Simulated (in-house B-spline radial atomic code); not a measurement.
# No: highest level by several methods

In exact Kohn-Sham theory the highest occupied level equals minus the energy to remove an electron. How near do common methods come for No?

Method: scalar-relativistic (X2C), several functionals, spin-polarised; spherical all-electron atom at the radial basis limit. Code: in-house B-spline radial atomic code version 1.

**The experiment to reproduce.**

NIST Atomic Spectra Database reports: ionisation energy of No 6.62621 eV.

The session ends by setting its results against them.

**1. What is computed**

- element: nobelium (Z = 102)
- charge: 0
- electrons: 102
- configuration: [Rn] 5f14 7s2
- nucleus: Fermi, rms radius 5.899 fm

Outer shells as boxes (Hund's rule):

[Rn] 5f14 7s2
```
[Rn] core
5f [↑↓][↑↓][↑↓][↑↓][↑↓][↑↓][↑↓]
7s [↑↓]
```

Where spins are not typed, each open shell is filled with up spins first.

**2. RPBE, a GGA**

The run's settings:

```ini
Z = 102
electrons = 102.0
configuration = [Rn] 5f14 7s2
hamiltonian = x2c
method = rpbe,pbe
spin_polarised = True
nucleus = fermi
rms_radius = 5.8989240695087215
mass_number = 259
atomic_mass = 259.100998364
speed_of_light = 137.035999084
```

The program writes no log. Results of the run, from its result record (rounded, main fields):

```text
{
  "status": "converged",
  "scf [iteration, energy, orbital gradient]": [
    [1, -36598.4045533, 2.23],
    [2, -36509.3066275, 0.878],
    [3, -36583.8564707, 0.757],
    [4, -36601.6258222, 0.166],
    [5, -36601.8126067, 0.165],
    [6, -36517.5665434, 0.778],
    [7, -36602.5068281, 0.0259],
    [8, -36602.5349756, 0.016],
    [9, -36602.5532615, 0.00405],
    [10, -36602.5541862, 0.000526],
    [11, -36602.5541984, 4.26e-05],
    [12, -36602.5541985, 1.1e-05],
    [13, -36602.5541985, 1.71e-06],
    [14, -36602.5541985, 5.14e-08]
  ],
  "energy [hartree]": {"total": -36602.5541985, "kinetic": 47889.0584584, "nuclear": -97416.2818619, "coulomb": 13520.8788015, "xc": -596.209596531},
  "orbitals [hartree, bohr; up spins, the down spins are equal]": [
    ["name", "occ", "eps", "<r>", "<r^2>", "<1/r>", "r_max"],
    ["1s up", 1.0, -5481.3886, 0.010607, 0.00016657, 179.69, 0.0055008],
    ["2s up", 1.0, -1067.1916, 0.04754, 0.0027577, 43.843, 0.040583],
    ["2p up", 3.0, -859.72385, 0.045879, 0.002605, 28.613, 0.035059],
    ["3s up", 1.0, -277.94955, 0.12527, 0.01814, 15.108, 0.11675],
    ["3p up", 3.0, -221.43981, 0.13131, 0.020145, 11.156, 0.12128],
    ["3d up", 5.0, -175.84783, 0.12149, 0.01725, 9.8579, 0.10022],
    ["4s up", 1.0, -74.766654, 0.27005, 0.082526, 6.3012, 0.25912],
    ["4p up", 3.0, -56.269435, 0.29394, 0.098291, 4.9548, 0.28037],
    ["4d up", 5.0, -39.12406, 0.30568, 0.10749, 4.3568, 0.28448],
    ["5s up", 1.0, -17.231955, 0.54651, 0.33422, 2.8104, 0.52511],
    ["5p up", 3.0, -11.226271, 0.6182, 0.4293, 2.2613, 0.58633],
    ["4f up", 7.0, -22.65548, 0.29484, 0.10079, 3.9932, 0.24237],
    ["5d up", 5.0, -5.3564231, 0.7171, 0.58438, 1.8688, 0.6558],
    ["6s up", 1.0, -2.3177071, 1.2101, 1.6394, 1.1377, 1.1],
    ["6p up", 3.0, -0.95753351, 1.5541, 2.7376, 0.8373, 1.3449],
    ["5f up", 7.0, -0.20791794, 1.0613, 1.4154, 1.2775, 0.78597],
    ["7s up", 1.0, -0.14708113, 3.8259, 16.796, 0.32905, 3.1542]
  ],
  "sum_r [bohr^k]": {"-1": 1020.006, "1": 58.36114, "2": 85.79132},
  "radius_at_0.001 [bohr]": 4.968,
  "radius_enclosing [bohr]": {"0.5": 0.3217, "0.9": 1.299, "0.99": 3.625},
  "slater [hartree]": {
    "F0(5f up,5f up)": 0.86765,
    "F2(5f up,5f up)": 0.42349,
    "F4(5f up,5f up)": 0.27511,
    "F6(5f up,5f up)": 0.20164,
    "F0(5f up,5f down)": 0.86765,
    "F2(5f up,5f down)": 0.42349,
    "F4(5f up,5f down)": 0.27511,
    "F6(5f up,5f down)": 0.20164,
    "F0(5f up,7s up)": 0.30518,
    "G3(5f up,7s up)": 0.0134,
    "F0(5f up,7s down)": 0.30518,
    "F0(5f down,5f down)": 0.86765,
    "F2(5f down,5f down)": 0.42349,
    "F4(5f down,5f down)": 0.27511,
    "F6(5f down,5f down)": 0.20164,
    "F0(5f down,7s up)": 0.30518,
    "F0(5f down,7s down)": 0.30518,
    "G3(5f down,7s down)": 0.0134,
    "F0(7s up,7s up)": 0.23652,
    "F0(7s up,7s down)": 0.23652,
    "F0(7s down,7s down)": 0.23652
  }
}
```

Run time: 0.4 s. Hardware: 1 thread, shared host.

radius_at_0.001 is where the density falls to 0.001 electrons per bohr³.

Radial density 4πr²n(r) and outer radial functions P(r) = rR(r):

```
r (bohr)      4πr²n  5f down  7s down
 0.00165      100.9   0.0000   0.0440
 0.00265      137.0   0.0000   0.0494
 0.00426      164.7   0.0000   0.0496
 0.00684      165.7   0.0001   0.0392
  0.0110      140.0   0.0004   0.0122
  0.0177      139.0   0.0021  -0.0299
  0.0283      194.2   0.0097  -0.0606
  0.0455      190.9   0.0413  -0.0292
  0.0731      169.0   0.1432   0.0630
   0.117      194.4   0.3622   0.0519
   0.189      132.8   0.5624  -0.1029
   0.303      129.4   0.2661   0.0069
   0.486      55.36  -0.5865   0.1473
   0.781      42.31  -1.0559  -0.1764
    1.25      17.57  -0.7616  -0.1456
    2.01      4.440  -0.3312   0.3492
    3.23     0.9371  -0.0994   0.5710
    5.19     0.2631  -0.0200   0.3582
    8.34    0.01819  -0.0021   0.0952
    13.4  9.935e-05  -0.0001   0.0070
```

On the record's full grid the radial density has clear maxima near r = 0.0054, 0.036, 0.093, 0.24 bohr.

X-ray form factor of the spherical density:

```
sinθ/λ (1/Å)  f (electrons)
           0        102.000
         0.1         96.942
         0.2         87.679
         0.3         77.940
         0.4         69.141
         0.6         55.837
         0.8         46.721
           1         40.089
         1.4         30.748
         1.8         23.871
         2.5         16.325
           4         10.559
           6          6.091
```

**3. r2SCAN, a meta-GGA**

Changes to the settings of step 2:

```diff
@@ -4,3 +4,3 @@
 hamiltonian = x2c
-method = rpbe,pbe
+method = r2scan
 spin_polarised = True
```

From the record:

```text
{
  "status": "converged",
  "iterations": 9,
  "energy [hartree]": {"total": -36599.4212502, "kinetic": 47869.5180927, "nuclear": -97397.2286922, "coulomb": 13521.3897424, "xc": -593.100393103},
  "orbitals [hartree, bohr; up spins, the down spins are equal]": [
    ["name", "occ", "eps", "<r>"],
    ["1s up", 1.0, -5486.0524, 0.01061],
    ["2s up", 1.0, -1069.4583, 0.047539],
    ["2p up", 3.0, -861.52032, 0.045883],
    ["3s up", 1.0, -279.17756, 0.12521],
    ["3p up", 3.0, -222.38122, 0.13127],
    ["3d up", 5.0, -176.46113, 0.12153],
    ["4s up", 1.0, -75.439106, 0.26996],
    ["4p up", 3.0, -56.800434, 0.29362],
    ["4d up", 5.0, -39.445217, 0.30551],
    ["5s up", 1.0, -17.434578, 0.54844],
    ["5p up", 3.0, -11.419814, 0.61938],
    ["4f up", 7.0, -22.795502, 0.29494],
    ["5d up", 5.0, -5.467004, 0.71774],
    ["6s up", 1.0, -2.3734428, 1.2144],
    ["6p up", 3.0, -0.99291338, 1.5516],
    ["5f up", 7.0, -0.21671305, 1.0575],
    ["7s up", 1.0, -0.1539634, 3.8377]
  ],
  "sum_r [bohr^k]": {"-1": 1019.73, "1": 58.34068, "2": 85.58859}
}
```

Wall time 0.58 s (1 thread, shared host).

Meta-GGA runs start from a PBE run whose iterations are not counted.

**4. SCAN, a meta-GGA**

Changes to the settings of step 3:

```diff
@@ -4,3 +4,3 @@
 hamiltonian = x2c
-method = r2scan
+method = scan,scan
 spin_polarised = True
```

From the record:

```text
{
  "status": "converged",
  "iterations": 11,
  "energy [hartree]": {"total": -36600.7973318, "kinetic": 47871.0681443, "nuclear": -97397.5290868, "coulomb": 13520.1185184, "xc": -594.45490777},
  "orbitals [hartree, bohr; up spins, the down spins are equal]": [
    ["name", "occ", "eps", "<r>"],
    ["1s up", 1.0, -5486.0606, 0.010609],
    ["2s up", 1.0, -1069.471, 0.047529],
    ["2p up", 3.0, -861.50246, 0.045877],
    ["3s up", 1.0, -279.19473, 0.1252],
    ["3p up", 3.0, -222.37794, 0.13127],
    ["3d up", 5.0, -176.42962, 0.12155],
    ["4s up", 1.0, -75.454429, 0.26998],
    ["4p up", 3.0, -56.809886, 0.29366],
    ["4d up", 5.0, -39.449324, 0.3056],
    ["5s up", 1.0, -17.430257, 0.54734],
    ["5p up", 3.0, -11.397047, 0.61762],
    ["4f up", 7.0, -22.813502, 0.29499],
    ["5d up", 5.0, -5.4374289, 0.71528],
    ["6s up", 1.0, -2.3054335, 1.2202],
    ["6p up", 3.0, -0.97285037, 1.5672],
    ["5f up", 7.0, -0.21446873, 1.0599],
    ["7s up", 1.0, -0.15649401, 3.778]
  ],
  "sum_r [bohr^k]": {"-1": 1019.734, "1": 58.32476, "2": 85.02793}
}
```

Run time: 0.64 s. Hardware: 1 thread, shared host.

**5. BLYP, a GGA**

Changes to the settings of step 4:

```diff
@@ -4,3 +4,3 @@
 hamiltonian = x2c
-method = scan,scan
+method = b88,lyp
 spin_polarised = True
```

From the record:

```text
{
  "status": "converged",
  "iterations": 13,
  "energy [hartree]": {"total": -36602.6161849, "kinetic": 47886.9380362, "nuclear": -97413.2782988, "coulomb": 13519.9680522, "xc": -596.243974545},
  "orbitals [hartree, bohr; up spins, the down spins are equal]": [
    ["name", "occ", "eps", "<r>"],
    ["1s up", 1.0, -5481.6153, 0.010607],
    ["2s up", 1.0, -1067.2125, 0.047542],
    ["2p up", 3.0, -859.84783, 0.045876],
    ["3s up", 1.0, -277.94032, 0.12527],
    ["3p up", 3.0, -221.46208, 0.1313],
    ["3d up", 5.0, -175.86497, 0.12148],
    ["4s up", 1.0, -74.746932, 0.27008],
    ["4p up", 3.0, -56.260729, 0.29398],
    ["4d up", 5.0, -39.11895, 0.30572],
    ["5s up", 1.0, -17.231314, 0.54628],
    ["5p up", 3.0, -11.219906, 0.61799],
    ["4f up", 7.0, -22.651684, 0.29487],
    ["5d up", 5.0, -5.347254, 0.71696],
    ["6s up", 1.0, -2.310555, 1.2099],
    ["6p up", 3.0, -0.95089965, 1.5581],
    ["5f up", 7.0, -0.19925926, 1.0642],
    ["7s up", 1.0, -0.14803815, 3.7748]
  ],
  "sum_r [bohr^k]": {"-1": 1019.956, "1": 58.32165, "2": 85.10279}
}
```

Wall time 0.37 s (1 thread, shared host).

**6. B3LYP, a global hybrid**

Changes to the settings of step 5:

```diff
@@ -4,3 +4,3 @@
 hamiltonian = x2c
-method = b88,lyp
+method = b3lyp
 spin_polarised = True
```

From the record:

```text
{
  "status": "converged",
  "iterations": 11,
  "energy [hartree]": {"total": -36600.2439246, "kinetic": 47873.3015004, "nuclear": -97401.9428623, "coulomb": 13522.2911675, "exact_exchange": -116.525121614, "xc": -477.368608538},
  "orbitals [hartree, bohr; up spins, the down spins are equal]": [
    ["name", "occ", "eps", "<r>"],
    ["1s up", 1.0, -5488.8713, 0.010607],
    ["2s up", 1.0, -1070.1133, 0.04754],
    ["2p up", 3.0, -862.25159, 0.045878],
    ["3s up", 1.0, -279.41362, 0.12525],
    ["3p up", 3.0, -222.69486, 0.13129],
    ["3d up", 5.0, -176.85617, 0.1215],
    ["4s up", 1.0, -75.528225, 0.27006],
    ["4p up", 3.0, -56.922112, 0.29382],
    ["4d up", 5.0, -39.625123, 0.30553],
    ["5s up", 1.0, -17.558899, 0.54713],
    ["5p up", 3.0, -11.498546, 0.61859],
    ["4f up", 7.0, -22.993551, 0.29471],
    ["5d up", 5.0, -5.5364769, 0.71792],
    ["6s up", 1.0, -2.4184087, 1.2139],
    ["6p up", 3.0, -1.0160143, 1.5576],
    ["5f up", 7.0, -0.27209611, 1.057],
    ["7s up", 1.0, -0.1695709, 3.8028]
  ],
  "sum_r [bohr^k]": {"-1": 1019.799, "1": 58.29089, "2": 85.17136}
}
```

Wall time 0.6 s (1 thread, shared host).

**7. Results**

| method | rung | total energy (hartree) | −ε highest (eV) | −ε less tabulated (eV) |
| --- | --- | --- | --- | --- |
| RPBE | GGA | -36602.5542 | 4.002 (7s up) | -2.624 |
| BLYP | GGA | -36602.6162 | 4.028 (7s up) | -2.598 |
| r2SCAN | meta-GGA | -36599.4213 | 4.190 (7s up) | -2.437 |
| SCAN | meta-GGA | -36600.7973 | 4.258 (7s up) | -2.368 |
| B3LYP | global hybrid | -36600.2439 | 4.614 (7s up) | -2.012 |

The tabulated ionisation energy is 6.62621 ± 5e-05 eV (measured; NIST Atomic Spectra Database). B3LYP comes nearest (-2.012 eV) and RPBE is farthest (-2.624 eV, 40 %). Mean absolute error by rung: GGA 2.61 eV, meta-GGA 2.40 eV, global hybrid 2.01 eV. Spin-orbit coupling is left out. Every semilocal functional puts the level too high: its potential dies off too fast far from the nucleus, because each electron partly repels itself. A difference of total energies usually does far better than −ε.

What each method cost (CPU seconds, one thread, shared host; runs marked * also made radial tables):

| method | CPU time | miss (eV) |
| --- | --- | --- |
| BLYP* | 0.37 s | -2.598 |
| RPBE* | 0.4 s | -2.624 |
| r2SCAN* | 0.58 s | -2.437 |
| B3LYP* | 0.6 s | -2.012 |
| SCAN* | 0.64 s | -2.368 |
